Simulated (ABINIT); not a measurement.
Crystal: HfTeS.

```
CELL_PARAMETERS angstrom
3.81538 0.00000 0.00000
-1.90769 3.30422 0.00000
0.00000 0.00000 6.60612
ATOMIC_POSITIONS crystal
Hf 0.33333 0.66667 0.02986
Te 0.00000 0.00000 0.74743
S 0.66667 0.33333 0.22271
```

The cell comes from a database or a generator and needn't be the stable form of this composition.

* Program: ABINIT 10.8.3 (patched build)
* Task: relaxation of cell and atoms
* Functional: PBEsol
* Potentials or basis: PseudoDojo NC SR PBEsol v0.4.1 standard
* Cutoff: 1088 eV
* k mesh: 5 × 5 × 2
* Occupations: fermi-dirac, width 0.05 eV
* Spin: no spin polarisation

At the start: pressure -1.8 GPa; volume 27.76 Å³/atom.

Question: Where does the relaxation end?

Answer: Over 21 steps the energy falls by 16.0 meV/atom and the volume is 25.69 Å³/atom (-7.5 %); space group P3m1 (No. 156, to 0.05 Å).

The path:
```tsv
step	energy change (eV)	largest force (eV/Å)	pressure (GPa)	volume (Å³)
1	0.0000	0.2041	-1.83	83.28
2	-0.0072	0.1722	-1.47	82.82
3	-0.0382	0.4004	0.73	78.33
4	-0.0377	0.4357	0.78	78.12
5	-0.0438	0.1941	0.12	78.89
6	-0.0448	0.1370	0.01	78.85
7	-0.0456	0.0086	-0.14	78.74
8	-0.0457	0.0049	-0.13	78.72
9	-0.0458	0.0411	-0.08	78.68
10	-0.0460	0.0557	-0.04	78.59
11	-0.0467	0.1009	0.07	78.02
12	-0.0475	0.1013	0.12	77.31
13	-0.0179	0.7004	1.36	77.05
14	-0.0478	0.0674	0.07	76.96
15	-0.0478	0.0513	0.02	77.03
16	-0.0479	0.0322	-0.03	77.04
17	-0.0479	0.0278	-0.04	77.06
18	-0.0479	0.0178	-0.07	77.14
19	-0.0479	0.0116	-0.05	77.04
20	-0.0479	0.0056	0.02	77.06
21	-0.0479	0.0004	0.00	77.07
```

Final structure:
```
Hf Te S
1.0
     3.71325    0.00000    0.00000
    -1.85662    3.21576    0.00000
     0.00000    0.00000    6.45453
Hf Te S
1 1 1
Direct
  0.33333 0.66667 0.03137
  0.00000 0.00000 0.73334
  0.66667 0.33333 0.23530
```

Caveat: the k mesh is coarse (spacing up to 0.48 Å⁻¹), so the values aren't converged; this functional lacks dispersion, which binds the layers, so the pressure and a relaxed spacing across them are unreliable.

Run time: the PBEsol cell relaxation behind this (3 atoms in its input) took 27 min on one thread of Arm Neoverse V1. Command: `abinit run.abi > log 2>&1`. The host was shared, so the time is rough.
